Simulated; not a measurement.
# CH8ClNSi (built from SMILES C[SiH2]N.Cl): a barrier at many levels of theory, part 3 of 4

Gaussian basis. The steps go on from the part before.

**15. PBE-QIDH/def2-TZVPP**

The inputs:

r/in.yaml

```yaml
crystal:
  periodic: [false, false, false]
  atoms:
    - {symbol: Si, position_ang: [-0.349985, -0.767553, -0.542719]}
    - {symbol: N, position_ang: [0.436690, -0.821189, 1.031896]}
    - {symbol: H, position_ang: [0.096883, -1.885809, -1.422091]}
    - {symbol: H, position_ang: [-1.796405, -0.943855, -0.260529]}
    - {symbol: C, position_ang: [0.033159, 0.869455, -1.329556]}
    - {symbol: H, position_ang: [-0.006845, 0.571176, 1.865715]}
    - {symbol: Cl, position_ang: [-0.359689, 1.716125, 2.488993]}
    - {symbol: H, position_ang: [1.448420, -0.776770, 1.021531]}
    - {symbol: H, position_ang: [0.159783, -1.587208, 1.633189]}
    - {symbol: H, position_ang: [1.106681, 0.981491, -1.502636]}
    - {symbol: H, position_ang: [-0.298670, 1.688812, -0.688203]}
    - {symbol: H, position_ang: [-0.470023, 0.955227, -2.295689]}
basis:
  gaussian: {orbitals: def2-TZVPP}
hamiltonian: {xc: {name: PBE-QIDH}}
```

ts/in.yaml

```yaml
crystal:
  periodic: [false, false, false]
  atoms:
    - {symbol: Si, position_ang: [-0.543550, -0.417120, -0.261521]}
    - {symbol: N, position_ang: [0.626582, -0.885539, 1.144311]}
    - {symbol: H, position_ang: [-0.202572, -1.648699, -1.064320]}
    - {symbol: H, position_ang: [-1.940255, -0.640910, 0.145951]}
    - {symbol: C, position_ang: [0.011730, 1.005217, -1.317344]}
    - {symbol: H, position_ang: [0.436467, -0.081674, 1.802792]}
    - {symbol: Cl, position_ang: [-0.768868, 1.459319, 1.678743]}
    - {symbol: H, position_ang: [1.599937, -0.917964, 0.855880]}
    - {symbol: H, position_ang: [0.384017, -1.777502, 1.566456]}
    - {symbol: H, position_ang: [0.983229, 1.369598, -0.974266]}
    - {symbol: H, position_ang: [-0.685121, 1.835473, -1.214342]}
    - {symbol: H, position_ang: [0.098403, 0.699701, -2.362440]}
basis:
  gaussian: {orbitals: def2-TZVPP}
hamiltonian: {xc: {name: PBE-QIDH}}
```

p/in.yaml

```yaml
crystal:
  periodic: [false, false, false]
  atoms:
    - {symbol: Si, position_ang: [-0.580439, -0.306570, -0.183572]}
    - {symbol: N, position_ang: [0.697445, -0.871238, 1.190751]}
    - {symbol: H, position_ang: [-0.049090, -1.509323, -0.967097]}
    - {symbol: H, position_ang: [-1.993534, -0.742596, -0.082698]}
    - {symbol: C, position_ang: [-0.018227, 1.073911, -1.306524]}
    - {symbol: H, position_ang: [0.977375, -0.047765, 1.721873]}
    - {symbol: Cl, position_ang: [-1.070069, 1.201021, 1.565766]}
    - {symbol: H, position_ang: [1.487782, -1.378128, 0.802351]}
    - {symbol: H, position_ang: [0.205689, -1.478621, 1.841692]}
    - {symbol: H, position_ang: [1.002136, 1.369442, -1.041944]}
    - {symbol: H, position_ang: [-0.650190, 1.954052, -1.195596]}
    - {symbol: H, position_ang: [-0.008877, 0.735715, -2.345102]}
basis:
  gaussian: {orbitals: def2-TZVPP}
hamiltonian: {xc: {name: PBE-QIDH}}
```

The same command starts each run, in its folder.

Launch:

```bash
$ dft run in.yaml --threads 4 --pin off --events-out ev --progress --plain --max-ram 9574MiB
```

Log of r (excerpt; [...] marks lines left out):

```text
Functional definition: PBE-QIDH
  name "PBE-QIDH"
  cite "Brémond, Sancho-García, Pérez-Jiménez & Adamo, J. Chem. Phys. 141, 031101 (2014) doi:10.1063/1.4890314"
  cite "Perdew, Burke & Ernzerhof, Phys. Rev. Lett. 77, 3865 (1996) doi:10.1103/PhysRevLett.77.3865"
[...]
1466 factors; integrals over basis functions are off by at most 1.1e-3 eV
[...]
mean field -23037.94052311 eV, -846.6286985473 hartree, gradient 2.6e-6 eV, S^2 0.000000; 0 other end points of the search recorded, 0 dependent functions left out
12 core orbitals not correlated: weight in the atoms' cores, before any rotation towards them, 1.000 or more for the frozen orbitals, at most 0.000 for the correlated occupied ones
reference -23037.94053687 eV, -846.6286990529 hartree; 14, 14 occupied and 232, 232 virtual orbitals, 1466 factors
second order -22.73113866 eV of doubles, -0.00000000 eV of singles
Total energy: -23045.51758309 eV, -846.9071503656 hartree
```

Output in ts (excerpt; [...] marks lines left out):

```text
[... 4 set-up lines as earlier in the session ...]
[...]
1463 factors; integrals over basis functions are off by at most 1.0e-3 eV
[...]
mean field -23037.60965333 eV, -846.6165393073 hartree, gradient 5.4e-6 eV, S^2 0.000000; 0 other end points of the search recorded, 0 dependent functions left out
12 core orbitals not correlated: weight in the atoms' cores, before any rotation towards them, 1.000 or more for the frozen orbitals, at most 0.000 for the correlated occupied ones
reference -23037.60966608 eV, -846.6165397757 hartree; 14, 14 occupied and 232, 232 virtual orbitals, 1463 factors
second order -22.81707708 eV of doubles, -0.00000000 eV of singles
Total energy: -23045.21535844 eV, -846.8960438145 hartree
```

Log of p (excerpt; [...] marks lines left out):

```text
[... 4 set-up lines as earlier in the session ...]
[...]
1463 factors; integrals over basis functions are off by at most 1.1e-3 eV
[...]
mean field -23037.64263426 eV, -846.6177513341 hartree, gradient 4.7e-6 eV, S^2 0.000000; 0 other end points of the search recorded, 0 dependent functions left out
12 core orbitals not correlated: weight in the atoms' cores, before any rotation towards them, 1.000 or more for the frozen orbitals, at most 0.000 for the correlated occupied ones
reference -23037.64264703 eV, -846.6177518035 hartree; 14, 14 occupied and 232, 232 virtual orbitals, 1463 factors
second order -22.85291685 eV of doubles, -0.00000000 eV of singles
Total energy: -23045.26028598 eV, -846.8976948714 hartree
```

Wall times: 3.4 s (r), 4.2 s (ts), 4.4 s (p) on 4 threads of Intel Xeon 6975P-C, shared host; peak memory 0.66 GiB.

Barrier 0.302 eV; end less start +0.257 eV.

**16. RPA on PBE/def2-TZVPP**

The same edit goes into each in.yaml of step 15 (r, ts, p):

```diff
-hamiltonian: {xc: {name: PBE-QIDH}}
+hamiltonian: {xc: pbe}
+correlation: {method: rpa}
```

One command serves all of them, each in its own folder.

Launch:

```bash
$ dft run in.yaml --threads 4 --pin off --events-out ev --progress --plain --max-ram 9574MiB
```

Output in r (excerpt; [...] marks lines left out):

```text
[... 4 set-up lines as earlier in the session ...]
[...]
1466 factors; integrals over basis functions are off by at most 1.1e-3 eV
[...]
mean field -23048.11672380 eV, -847.0026670250 hartree, gradient 1.7e-6 eV, S^2 0.000000; 0 other end points of the search recorded, 0 dependent functions left out
12 core orbitals not correlated: weight in the atoms' cores, before any rotation towards them, 1.000 or more for the frozen orbitals, at most 0.000 for the correlated occupied ones
reference -23006.33709418 eV, -845.4672939558 hartree; 14, 14 occupied and 232, 232 virtual orbitals, 1466 factors
Total energy: -23040.90090731 eV, -846.7374906601 hartree
```

Output in ts (excerpt; [...] marks lines left out):

```text
[... 4 set-up lines as earlier in the session ...]
[...]
1463 factors; integrals over basis functions are off by at most 1.0e-3 eV
[...]
mean field -23047.79173906 eV, -846.9907240562 hartree, gradient 6.9e-6 eV, S^2 0.000000; 0 other end points of the search recorded, 0 dependent functions left out
12 core orbitals not correlated: weight in the atoms' cores, before any rotation towards them, 1.000 or more for the frozen orbitals, at most 0.000 for the correlated occupied ones
reference -23005.82808025 eV, -845.4485880387 hartree; 14, 14 occupied and 232, 232 virtual orbitals, 1463 factors
Total energy: -23040.46875585 eV, -846.7216093867 hartree
```

p printed (excerpt; [...] marks lines left out):

```text
[... 4 set-up lines as earlier in the session ...]
[...]
1463 factors; integrals over basis functions are off by at most 1.1e-3 eV
[...]
mean field -23047.80050696 eV, -846.9910462706 hartree, gradient 1.8e-6 eV, S^2 0.000000; 0 other end points of the search recorded, 0 dependent functions left out
12 core orbitals not correlated: weight in the atoms' cores, before any rotation towards them, 1.000 or more for the frozen orbitals, at most 0.000 for the correlated occupied ones
reference -23005.87361347 eV, -845.4502613537 hartree; 14, 14 occupied and 232, 232 virtual orbitals, 1463 factors
Total energy: -23040.53821982 eV, -846.7241621408 hartree
```

Times: 3 s (r), 4 s (ts), 4 s (p) on 4 threads of Intel Xeon 6975P-C, shared host; peak memory 0.61 GiB.

Barrier 0.432 eV; end less start +0.363 eV.

**17. CCSD(T)/def2-TZVPP**

Each input of step 16 (r, ts, p) changes in the same lines:

```diff
-hamiltonian: {xc: pbe}
-correlation: {method: rpa}
+correlation: {method: ccsd_t}
```

The same command starts each run, in its folder.

Launch:

```bash
$ dft run in.yaml --threads 4 --pin off --events-out ev --progress --plain --max-ram 9574MiB
```

r printed (excerpt; [...] marks lines left out):

```text
Functional definition: HF
  name "HF"
  cite "Fock, Z. Phys. 61, 126 (1930) doi:10.1007/BF01340294"
[... 1 set-up line as earlier in the session ...]
[...]
1466 factors; integrals over basis functions are off by at most 1.1e-3 eV
[...]
mean field -23007.64234806 eV, -845.5152611512 hartree, gradient 1.6e-6 eV, S^2 0.000000; 0 other end points of the search recorded, 0 dependent functions left out
12 core orbitals not correlated: weight in the atoms' cores, before any rotation towards them, 1.000 or more for the frozen orbitals, at most 0.000 for the correlated occupied ones
reference -23007.64234806 eV, -845.5152611512 hartree; 14, 14 occupied and 232, 232 virtual orbitals, 1466 factors
second order -20.21358603 eV of doubles, -0.00000000 eV of singles
cycle   1  -21.21526717 eV  change    -1.0e0 eV  update   8.4e-2
[...]
cycle   8  -21.77025276 eV  change   -1.3e-5 eV  update   2.7e-5
perturbative correction -0.80684394 eV, -0.0296509680 hartree
Total energy: -23030.21944476 eV, -846.3449541517 hartree
```

Output in ts (excerpt; [...] marks lines left out):

```text
[... 4 set-up lines as earlier in the session ...]
[...]
1463 factors; integrals over basis functions are off by at most 1.0e-3 eV
[...]
mean field -23007.21728035 eV, -845.4996402010 hartree, gradient 3.1e-6 eV, S^2 0.000000; 0 other end points of the search recorded, 0 dependent functions left out
12 core orbitals not correlated: weight in the atoms' cores, before any rotation towards them, 1.000 or more for the frozen orbitals, at most 0.000 for the correlated occupied ones
reference -23007.21728035 eV, -845.4996402010 hartree; 14, 14 occupied and 232, 232 virtual orbitals, 1463 factors
second order -20.27687095 eV of doubles, -0.00000000 eV of singles
cycle   1  -21.25470964 eV  change   -9.8e-1 eV  update   8.5e-2
[...]
cycle   9  -21.80040232 eV  change   -1.5e-5 eV  update   1.8e-5
perturbative correction -0.82109399 eV, -0.0301746475 hartree
Total energy: -23029.83877666 eV, -846.3309648570 hartree
```

p printed (excerpt; [...] marks lines left out):

```text
[... 4 set-up lines as earlier in the session ...]
[...]
1463 factors; integrals over basis functions are off by at most 1.1e-3 eV
[...]
mean field -23007.23275315 eV, -845.5002088157 hartree, gradient 3.1e-6 eV, S^2 0.000000; 0 other end points of the search recorded, 0 dependent functions left out
12 core orbitals not correlated: weight in the atoms' cores, before any rotation towards them, 1.000 or more for the frozen orbitals, at most 0.000 for the correlated occupied ones
reference -23007.23275315 eV, -845.5002088157 hartree; 14, 14 occupied and 232, 232 virtual orbitals, 1463 factors
second order -20.31235937 eV of doubles, -0.00000000 eV of singles
cycle   1  -21.29060434 eV  change   -9.8e-1 eV  update   8.4e-2
[...]
cycle   9  -21.83729098 eV  change   -1.1e-5 eV  update   1.7e-5
perturbative correction -0.82019412 eV, -0.0301415778 hartree
Total energy: -23029.89023825 eV, -846.3328560353 hartree
```

They took 39 s (r), 42 s (ts), 41 s (p) on 4 threads of Intel Xeon 6975P-C, shared host; peak memory 6.1 GiB.

Barrier 0.381 eV; end less start +0.329 eV.

**18. MP2/def2-QZVPP**

Each input of step 17 (r, ts, p) changes in the same lines:

```diff
-  gaussian: {orbitals: def2-TZVPP}
-correlation: {method: ccsd_t}
+  gaussian: {orbitals: "def2-QZVPP.json"}
+correlation: {method: mp2}
```

The basis file named in the input lies beside it (Basis Set Exchange, JSON).

One command serves all of them, each in its own folder.

Launch:

```bash
$ dft run in.yaml --threads 4 --pin off --events-out ev --progress --plain --max-ram 9574MiB
```

Output in r (excerpt; [...] marks lines left out):

```text
[... 4 set-up lines as earlier in the session ...]
[...]
2891 factors; integrals over basis functions are off by at most 1.1e-3 eV
[...]
mean field -23008.37569414 eV, -845.5422111226 hartree, gradient 2.1e-6 eV, S^2 0.000000; 0 other end points of the search recorded, 0 dependent functions left out
12 core orbitals not correlated: weight in the atoms' cores, before any rotation towards them, 1.000 or more for the frozen orbitals, at most 0.000 for the correlated occupied ones
reference -23008.37569414 eV, -845.5422111226 hartree; 14, 14 occupied and 468, 468 virtual orbitals, 2891 factors
second order -21.76852366 eV of doubles, -0.00000000 eV of singles
Total energy: -23030.14421780 eV, -846.3421896118 hartree
```

Output in ts (excerpt; [...] marks lines left out):

```text
[... 4 set-up lines as earlier in the session ...]
[...]
2884 factors; integrals over basis functions are off by at most 7.6e-4 eV
[...]
mean field -23007.95669841 eV, -845.5268133134 hartree, gradient 3.2e-6 eV, S^2 0.000000; 0 other end points of the search recorded, 0 dependent functions left out
12 core orbitals not correlated: weight in the atoms' cores, before any rotation towards them, 1.000 or more for the frozen orbitals, at most 0.000 for the correlated occupied ones
reference -23007.95669841 eV, -845.5268133134 hartree; 14, 14 occupied and 468, 468 virtual orbitals, 2884 factors
second order -21.87105683 eV of doubles, -0.00000000 eV of singles
Total energy: -23029.82775524 eV, -846.3305598273 hartree
```

Output in p (excerpt; [...] marks lines left out):

```text
[... 4 set-up lines as earlier in the session ...]
[...]
2881 factors; integrals over basis functions are off by at most 8.1e-4 eV
[...]
mean field -23007.96644126 eV, -845.5271713566 hartree, gradient 2.7e-6 eV, S^2 0.000000; 0 other end points of the search recorded, 0 dependent functions left out
12 core orbitals not correlated: weight in the atoms' cores, before any rotation towards them, 1.000 or more for the frozen orbitals, at most 0.000 for the correlated occupied ones
reference -23007.96644126 eV, -845.5271713566 hartree; 14, 14 occupied and 468, 468 virtual orbitals, 2881 factors
second order -21.90386190 eV of doubles, -0.00000000 eV of singles
Total energy: -23029.87030316 eV, -846.3321234343 hartree
```

Times: 17 s (r), 14 s (ts), 18 s (p) on 4 threads of Intel Xeon 6975P-C, shared host; peak memory 3.1 GiB.

This gives 0.316 eV for the barrier and +0.274 eV for the step.

**19. Hartree-Fock/STO-3G**

The same edit goes into each in.yaml of step 18 (r, ts, p):

```diff
-  gaussian: {orbitals: "def2-QZVPP.json"}
-correlation: {method: mp2}
+  gaussian: {orbitals: STO-3G}
+hamiltonian: {xc: hf}
```

One command serves all of them, each in its own folder.

Launch:

```bash
$ dft run in.yaml --threads 4 --pin off --events-out ev --progress --plain --max-ram 9574MiB
```

Log of r (excerpt; [...] marks lines left out):

```text
[... 4 set-up lines as earlier in the session ...]
[...]
439 factors; integrals over basis functions are off by at most 3.9e-5 eV
[...]
mean field -22748.97608102 eV, -836.0094511677 hartree, gradient 1.1e-5 eV, S^2 0.000000; 0 other end points of the search recorded, 0 dependent functions left out
reference -22748.97608102 eV, -836.0094511677 hartree; 26, 26 occupied and 10, 10 virtual orbitals, 439 factors
Total energy: -22748.97608102 eV, -836.0094511677 hartree
```

Output in ts (excerpt; [...] marks lines left out):

```text
[... 4 set-up lines as earlier in the session ...]
[...]
447 factors; integrals over basis functions are off by at most 3.8e-5 eV
[...]
mean field -22748.37558174 eV, -835.9873832261 hartree, gradient 4.8e-5 eV, S^2 0.000000; 0 other end points of the search recorded, 0 dependent functions left out
reference -22748.37558174 eV, -835.9873832261 hartree; 26, 26 occupied and 10, 10 virtual orbitals, 447 factors
Total energy: -22748.37558174 eV, -835.9873832261 hartree
```

Output in p (excerpt; [...] marks lines left out):

```text
[... 4 set-up lines as earlier in the session ...]
[...]
449 factors; integrals over basis functions are off by at most 3.0e-5 eV
[...]
mean field -22748.31881018 eV, -835.9852969099 hartree, gradient 6.8e-5 eV, S^2 0.000000; 0 other end points of the search recorded, 0 dependent functions left out
reference -22748.31881018 eV, -835.9852969099 hartree; 26, 26 occupied and 10, 10 virtual orbitals, 449 factors
Total energy: -22748.31881018 eV, -835.9852969099 hartree
```

They took 0.1 s (r), 0.15 s (ts), 0.15 s (p) on 4 threads of Intel Xeon 6975P-C, shared host.

This gives 0.600 eV for the barrier and +0.657 eV for the step.

**20. PBE-D4/STO-3G**

The same edit goes into each in.yaml of step 19 (r, ts, p):

```diff
-hamiltonian: {xc: hf}
+hamiltonian: {xc: pbe, dispersion: d4}
```

The same command starts each run, in its folder.

Launch:

```bash
$ dft run in.yaml --threads 4 --pin off --events-out ev --progress --plain --max-ram 9574MiB
```

r printed (excerpt; [...] marks lines left out):

```text
[... 4 set-up lines as earlier in the session ...]
[...]
439 factors; integrals over basis functions are off by at most 3.9e-5 eV
[...]
mean field -22784.57058370 eV, -837.3175250142 hartree, gradient 1.9e-5 eV, S^2 0.000000; 0 other end points of the search recorded, 0 dependent functions left out
reference -22784.57060913 eV, -837.3175259487 hartree; 26, 26 occupied and 10, 10 virtual orbitals, 439 factors
Total energy: -22784.80219999 eV, -837.3260367558 hartree
```

Log of ts (excerpt; [...] marks lines left out):

```text
[... 4 set-up lines as earlier in the session ...]
[...]
447 factors; integrals over basis functions are off by at most 3.8e-5 eV
[...]
mean field -22784.13523810 eV, -837.3015263587 hartree, gradient 2.3e-5 eV, S^2 0.000000; 0 other end points of the search recorded, 0 dependent functions left out
reference -22784.13526303 eV, -837.3015272747 hartree; 26, 26 occupied and 10, 10 virtual orbitals, 447 factors
Total energy: -22784.39048752 eV, -837.3109066018 hartree
```

Log of p (excerpt; [...] marks lines left out):

```text
[... 4 set-up lines as earlier in the session ...]
[...]
449 factors; integrals over basis functions are off by at most 3.0e-5 eV
[...]
mean field -22784.00017684 eV, -837.2965629490 hartree, gradient 4.5e-5 eV, S^2 0.000000; 0 other end points of the search recorded, 0 dependent functions left out
reference -22784.00020201 eV, -837.2965638738 hartree; 26, 26 occupied and 10, 10 virtual orbitals, 449 factors
Total energy: -22784.25820425 eV, -837.3060452814 hartree
```

Times: 0.3 s (r), 0.4 s (ts), 0.6 s (p) on 4 threads of Intel Xeon 6975P-C, shared host.

Barrier 0.412 eV; end less start +0.544 eV.

**21. B3LYP-D4/6-31G**

Each input of step 20 (r, ts, p) changes in the same lines:

```diff
-  gaussian: {orbitals: STO-3G}
-hamiltonian: {xc: pbe, dispersion: d4}
+  gaussian: {orbitals: 6-31G}
+hamiltonian: {xc: {name: B3LYP}, dispersion: d4}
```

One command serves all of them, each in its own folder.

Launch:

```bash
$ dft run in.yaml --threads 4 --pin off --events-out ev --progress --plain --max-ram 9574MiB
```

Log of r (excerpt; [...] marks lines left out):

```text
[... 6 set-up lines as earlier in the session ...]
[...]
795 factors; integrals over basis functions are off by at most 2.9e-4 eV
[...]
mean field -23056.92721213 eV, -847.3264464992 hartree, gradient 5.3e-5 eV, S^2 0.000000; 0 other end points of the search recorded, 0 dependent functions left out
reference -23056.92746577 eV, -847.3264558204 hartree; 26, 26 occupied and 34, 34 virtual orbitals, 795 factors
Total energy: -23057.29702789 eV, -847.3400369776 hartree
```

Log of ts (excerpt; [...] marks lines left out):

```text
[... 6 set-up lines as earlier in the session ...]
[...]
795 factors; integrals over basis functions are off by at most 2.1e-4 eV
[...]
mean field -23056.88411614 eV, -847.3248627508 hartree, gradient 2.0e-5 eV, S^2 0.000000; 0 other end points of the search recorded, 0 dependent functions left out
reference -23056.88435985 eV, -847.3248717068 hartree; 26, 26 occupied and 34, 34 virtual orbitals, 795 factors
Total energy: -23057.29564461 eV, -847.3399861432 hartree
```

Log of p (excerpt; [...] marks lines left out):

```text
[... 6 set-up lines as earlier in the session ...]
[...]
795 factors; integrals over basis functions are off by at most 2.0e-4 eV
[...]
mean field -23056.67135961 eV, -847.3170440925 hartree, gradient 4.3e-5 eV, S^2 0.000000; 0 other end points of the search recorded, 0 dependent functions left out
reference -23056.67159772 eV, -847.3170528428 hartree; 26, 26 occupied and 34, 34 virtual orbitals, 795 factors
Total energy: -23057.08736617 eV, -847.3323320517 hartree
```

They took 0.6 s (r), 0.7 s (ts), 0.7 s (p) on 4 threads of Intel Xeon 6975P-C, shared host.

This gives 0.001 eV for the barrier and +0.210 eV for the step.

**22. SPW92/def2-SVP**

Each input of step 21 (r, ts, p) changes in the same lines:

```diff
-  gaussian: {orbitals: 6-31G}
-hamiltonian: {xc: {name: B3LYP}, dispersion: d4}
+  gaussian: {orbitals: def2-SVP}
+hamiltonian: {xc: lda}
```

One command serves all of them, each in its own folder.

Launch:

```bash
$ dft run in.yaml --threads 4 --pin off --events-out ev --progress --plain --max-ram 9574MiB
```

Output in r (excerpt; [...] marks lines left out):

```text
[... 5 set-up lines as earlier in the session ...]
[...]
1185 factors; their error is unknown
[...]
mean field -22954.44296620 eV, -843.5602199275 hartree, gradient 4.5e-5 eV, S^2 0.000000; 0 other end points of the search recorded, 0 dependent functions left out
reference -22954.44300033 eV, -843.5602211818 hartree; 26, 26 occupied and 78, 78 virtual orbitals, 1185 factors
Total energy: -22954.44300033 eV, -843.5602211818 hartree
```

Log of ts (excerpt; [...] marks lines left out):

```text
[... 5 set-up lines as earlier in the session ...]
[...]
1185 factors; their error is unknown
[...]
mean field -22954.21076020 eV, -843.5516865144 hartree, gradient 4.4e-5 eV, S^2 0.000000; 0 other end points of the search recorded, 0 dependent functions left out
reference -22954.21079233 eV, -843.5516876954 hartree; 26, 26 occupied and 78, 78 virtual orbitals, 1185 factors
Total energy: -22954.21079233 eV, -843.5516876954 hartree
```

Log of p (excerpt; [...] marks lines left out):

```text
[... 5 set-up lines as earlier in the session ...]
[...]
1185 factors; their error is unknown
[...]
mean field -22954.17902456 eV, -843.5505202512 hartree, gradient 3.7e-5 eV, S^2 0.000000; 0 other end points of the search recorded, 0 dependent functions left out
reference -22954.17905803 eV, -843.5505214812 hartree; 26, 26 occupied and 78, 78 virtual orbitals, 1185 factors
Total energy: -22954.17905803 eV, -843.5505214812 hartree
```

Wall times: 0.4 s (r), 0.4 s (ts), 0.45 s (p) on 4 threads of Intel Xeon 6975P-C, shared host.

Barrier 0.232 eV; end less start +0.264 eV.

[end of part 3 of 4]
